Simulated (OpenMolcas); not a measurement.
# Os³⁺ among point charges: CASSCF and CASPT2 levels and susceptibility

How does a field of 4 point charges split the states of Os³⁺, and what χT follows?

The numbers are computed with OpenMolcas 26.06 (state-averaged CASSCF and CASPT2, spin-orbit coupling by RASSI with atomic mean-field integrals), except any that are marked as measured or tabulated.

### Step 1. The atom as given

- Species: Os³⁺ (osmium, Z = 76, 73 electrons)
- Basis: ANO-RCC-VTZP [8s7p5d3f2g1h], 104 functions
- Scalar Hamiltonian: DKH2, point nucleus
- Inactive shells: 1s 2s 2p 3s 3p 3d 4s 4p 4d 4f 5s 5p
- Active space: 5 electrons in 5 orbitals (5d)
- Some configurations of this space: 5d5
- Orbitals: optimised for each spin and parity, averaged over all roots

Outer shells as boxes (Hund's rule):

5d5
```
5d [↑ ][↑ ][↑ ][↑ ][↑ ]
```

The ion sits among 4 point charges of -2 e arranged as a tetrahedron (Td), 2.3 Å from the ion.

Each step is its own input file, run in one work folder so that later steps find the files of earlier ones. Labels, J, g values, rates, χT and fits are worked out afterwards by a script from the matrices that RASSI stores.

### Step 2. GATEWAY and SEWARD: basis and integrals

Input file a.inp:

```
&GATEWAY
Coord
1

Os 0.0 0.0 0.0
Basis=ANO-RCC-VTZP
Group=NoSym
NoMove
AngMom=0.0 0.0 0.0
AMFI
XField
4 Angstrom 0
1.327906 1.327906 1.327906 -2.000000
1.327906 -1.327906 -1.327906 -2.000000
-1.327906 1.327906 -1.327906 -2.000000
-1.327906 -1.327906 1.327906 -2.000000
&SEWARD
```

Run with:

```
OMP_NUM_THREADS=1 MOLCAS_MEM=1689 MOLCAS_PROJECT=a pymolcas a.inp > a.log
```

Output:

```text
Basis set label: OS.ANO-RCC...8S7P5D3F2G1H.

      Electronic valence basis set:
      ------------------
      Associated Effective Charge  76.000000 au
      Associated Actual Charge     76.000000 au
      Nuclear Model: Point charge

      Shell  nPrim  nBasis  Cartesian Spherical Contaminant
         s      24       8        X
         p      21       7        X
         d      15       5                 X
         f      11       3                 X
         g       4       2                 X
         h       2       1                 X
                  Relativistic Douglas-Kroll-Hess integrals:
                    - DKH order of Hamiltonian: 2
                    - DKH order of Properties : 0
                  Atomic mean-field integrals
```

### Step 3. Reference wave functions, sextets, 1 root

Input file a.inp:

```
&RASSCF
FileOrb=start.orb
Symmetry=1
Spin=6
nActEl=5 0 0
Inactive=34
Ras2=5
CIRoot=1 1 1
SDav=1
CIMx=300
Iter=120 100
PrWF=0.3
OrbListing=Nothing
MaxOrb=0
>>> COPY $Project.JobIph JOB001
```

start.orb holds the contracted functions of the basis, ordered by shell, or the orbitals of the step before.

Output (excerpt; [...] marks lines left out):

```text
[...]
      Number of active orbitals                  5
[...]
      Spin quantum number                      2.5
[...]
      Active orbitals                            5
[...]
      Number of CSFs                             1
      Number of root(s) required                 1
[...]
      Convergence after 10 iterations
[...]
      Natural orbitals and occupation numbers for root  1
      sym 1:   1.000000   1.000000   1.000000   1.000000   1.000000
::    RASSCF root number  1 Total energy: -17241.37743469
```

### Step 4. Reference wave functions, quartets, 24 roots

Input file a.inp:

```
&RASSCF
FileOrb=start.orb
Symmetry=1
Spin=4
nActEl=5 0 0
Inactive=34
Ras2=5
CIRoot=24 24 1
SDav=24
CIMx=300
Iter=120 100
PrWF=0.3
OrbListing=Nothing
MaxOrb=0
>>> COPY $Project.JobIph JOB002
```

Output (excerpt; [...] marks lines left out):

```text
[...]
      Number of active orbitals                  5
[...]
      Spin quantum number                      1.5
[...]
      Active orbitals                            5
[...]
      Number of CSFs                            24
      Number of root(s) required                24
[...]
      Convergence after  8 iterations
[...]
      Natural orbitals and occupation numbers for root  1
      sym 1:   0.985550   0.826114   1.506791   0.508687   1.172858
      Natural orbitals and occupation numbers for root  2
      sym 1:   0.533120   0.791851   1.206186   0.995198   1.473644
      Natural orbitals and occupation numbers for root  3
      sym 1:   0.620625   0.699943   1.298210   0.999483   1.381739
::    RASSCF root number  1 Total energy: -17241.26504544
::    RASSCF root number  2 Total energy: -17241.26504544
::    RASSCF root number  3 Total energy: -17241.26504544
[...]
::    RASSCF root number 21 Total energy: -17241.18367596
::    RASSCF root number 22 Total energy: -17241.18266070
::    RASSCF root number 23 Total energy: -17241.18266070
::    RASSCF root number 24 Total energy: -17241.18266070
```

### Step 5. CASSCF: doublets, 75 roots

Input file a.inp:

```
&RASSCF
FileOrb=start.orb
Symmetry=1
Spin=2
nActEl=5 0 0
Inactive=34
Ras2=5
CIRoot=75 75 1
SDav=75
CIMx=300
Iter=120 100
PrWF=0.3
OrbListing=Nothing
MaxOrb=0
>>> COPY $Project.JobIph JOB003
```

Output (excerpt; [...] marks lines left out):

```text
[...]
      Number of active orbitals                  5
[...]
      Spin quantum number                      0.5
[...]
      Active orbitals                            5
[...]
      Number of CSFs                            75
      Number of root(s) required                75
[...]
      Convergence after  8 iterations
[...]
      Natural orbitals and occupation numbers for root  1
      sym 1:   0.959189   0.495279   1.564779   0.481142   1.499610
      Natural orbitals and occupation numbers for root  2
      sym 1:   0.972648   0.469903   1.514252   0.484364   1.558833
      Natural orbitals and occupation numbers for root  3
      sym 1:   0.990136   0.459470   1.531614   0.466908   1.551872
::    RASSCF root number  1 Total energy: -17241.21584013
::    RASSCF root number  2 Total energy: -17241.21584013
::    RASSCF root number  3 Total energy: -17241.21584013
[...]
::    RASSCF root number 27 Total energy: -17241.17337024
::    RASSCF root number 28 Total energy: -17241.17337024
::    RASSCF root number 29 Total energy: -17241.17244746
::    RASSCF root number 30 Total energy: -17241.17244746
```

### Step 6. RASSI: spin-orbit coupling between the states

Input file a.inp:

```
&RASSI
NrOfJobIphs=3 1 24 75
1
1 2 3 4 5 6 7 8 9 10 11 12 13 14 15 16 17 18 19 20 21 22 23 24
1 2 3 4 5 6 7 8 9 10 11 12 13 14 15 16 17 18 19 20 21 22 23 24 25 26 27
28 29 30 31 32 33 34 35 36 37 38 39 40 41 42 43 44 45 46 47 48 49 50 51
52 53 54 55 56 57 58 59 60 61 62 63 64 65 66 67 68 69 70 71 72 73 74 75
IphNames
JOB001
JOB002
JOB003
EJob
SpinOrbit
DIPRint=1.0
SOCoupling=1000.0
Subsets=2
Property=9
'ANGMOM' 1 'ANGMOM' 2 'ANGMOM' 3 'MLTPL  1' 1 'MLTPL  1' 2 'MLTPL  1' 3
'AMFI' 1 'AMFI' 2 'AMFI' 3
SOProperty=3
'ANGMOM' 1 'ANGMOM' 2 'ANGMOM' 3
```

Run with:

```
OMP_NUM_THREADS=1 MOLCAS_MEM=1689 MOLCAS_PROJECT=a pymolcas a.inp > a.log
```

Output (excerpt; [...] marks lines left out):

```text
SPIN-FREE ENERGIES:
  (Shifted by EMIN (a.u.) =     -17241.3774346906)
 SF State       Relative EMIN(au)   Rel lowest level(eV)    D:o, cm**(-1)      L_eff
     1             0.0000000000        0.0000000000              0.0000         0.0
     2             0.1123892463        3.0582671904          24666.5884         3.7
     3             0.1123892463        3.0582671904          24666.5884         3.7
     4             0.1123892463        3.0582671904          24666.5884         3.7
     5             0.1158943991        3.1536472574          25435.8805         4.0
     6             0.1158943991        3.1536472574          25435.8805         4.0
     7             0.1158943991        3.1536472574          25435.8805         4.0
     8             0.1159786063        3.1559386531          25454.3619         4.0
     9             0.1168947689        3.1808687062          25655.4363         4.0
    10             0.1168947689        3.1808687062          25655.4363         4.0
[...]
Eigenvalues of complex Hamiltonian:
   -----------------------------------
  (Shifted by EMIN (a.u.) =     -17241.3774346906)
 SO State       Relative EMIN(au)   Rel lowest level(eV)    D:o, cm**(-1)     J-value
     1            -0.0110256642        0.0000000000              0.0000         2.0
     2            -0.0110256642        0.0000000000              0.0000         1.9
     3            -0.0110256642        0.0000000000              0.0000         2.3
     4            -0.0110256642        0.0000000000              0.0000         1.7
     5            -0.0110064831        0.0005219438              4.2098         2.0
     6            -0.0110064831        0.0005219438              4.2098         2.0
     7             0.0830121126        2.5588982661          20638.9064         1.8
     8             0.0830121126        2.5588982662          20638.9064         2.3
     9             0.0830121126        2.5588982662          20638.9064         2.3
    10             0.0830121126        2.5588982661          20638.9064         1.7
    11             0.0900502080        2.7504145986          22183.5898         2.2
[...]
```

These steps took 48 s in all on 1 thread of Intel Xeon Platinum 8488C (Sapphire Rapids), shared host.

Spin-free states, with their symmetry labels:

```
state  degeneracy  E (cm-1)  free-ion L (%)
  6A1           1         0         S (100)
  4T1           3     24667          G (86)
  4T2           3     25436          G (99)
  4A1           1     25454         G (100)
   4E           2     25655         G (100)
  4T1           3     30777          P (86)
  4T2           3     31105          D (98)
   4E           2     31403         D (100)
  2T2           3     35466          I (83)
  2A2           1     35974          I (90)
  2T1           3     36054          I (93)
  2T2           3     36417          I (95)
   2E           2     36613          I (98)
  2A1           1     36629         I (100)
  2T2           3     40061          D (60)
   2E           2     41331          D (87)
  4A2           1     42244         F (100)
  2T1           3     42414          F (86)
  4T1           3     42525         F (100)
  4T2           3     42748          F (97)
  2A2           1     43053          F (90)
  2T2           3     43296          F (44)
  2T1           3     44787          H (79)
   2E           2     44989          G (48)
```

With spin-orbit coupling:

| E (cm-1) | Degeneracy | Label | 2S+1 | g |
| --- | --- | --- | --- | --- |
| 0.0 | 4 | Γ8 | 6 |  |
| 4.2 | 2 | Γ7 | 6 | 3.28 3.28 3.28 |
| 20639 | 4 | Γ8 | 4 |  |
| 22184 | 2 | Γ7 | 4 | 1.45 1.45 1.45 |
| 24330 | 2 | Γ6 | 4 | 1.09 1.09 1.09 |
| 24354 | 4 | Γ8 | 4 |  |
| 24484 | 2 | Γ7 | 4 | 1.27 1.27 1.27 |
| 25190 | 4 | Γ8 | 4 |  |
| 25445 | 4 | Γ8 | 4 |  |
| 25469 | 2 | Γ7 | 4 | 0.02 0.02 0.02 |
| 25474 | 2 | Γ6 | 4 | 1.65 1.65 1.65 |
| 25854 | 4 | Γ8 | 4 |  |
| 25855 | 2 | Γ6 | 4 |  |
| 26564 | 4 | Γ8 | 4 |  |
| 26753 | 2 | Γ7 | 4 | 2.06 2.06 2.06 |
| 27219 | 4 | Γ8 | 4 |  |
| 27703 | 4 | Γ8 | 4 |  |
| 29701 | 2 | Γ6 | 4 | 1.79 1.79 1.79 |
| 30819 | 2 | Γ7 | 4 | 4.01 4.01 4.01 |
| 31853 | 4 | Γ8 | 4 |  |
| 32468 | 2 | Γ6 | 4 | 3.08 3.08 3.08 |
| 34329 | 4 | Γ8 | 4 |  |
| 34486 | 2 | Γ7 | 4 | 2.18 2.18 2.18 |
| 35295 | 4 | Γ8 | 2 |  |

The table of states holds 24 of 43 computed; the rest, higher up, is left out. Principal g values are given for doublets only; a zero marks a field direction without first-order Zeeman splitting.

Powder χT (cm³ K/mol): 3.57 at 2 K, 4.04 at 5 K, 4.17 at 10 K, 4.21 at 20 K, 4.23 at 50 K, 4.23 at 100 K, 4.23 at 150 K, 4.23 at 200 K, 4.23 at 250 K, 4.23 at 300 K.

A ligand-field fit to the states below 45000 cm-1 gives 10Dq = -2342 cm-1, B = 831 cm-1 and C = 3427 cm-1 (C/B = 4.12), with a deviation of 56 cm-1.

[end of part 1 of 2]
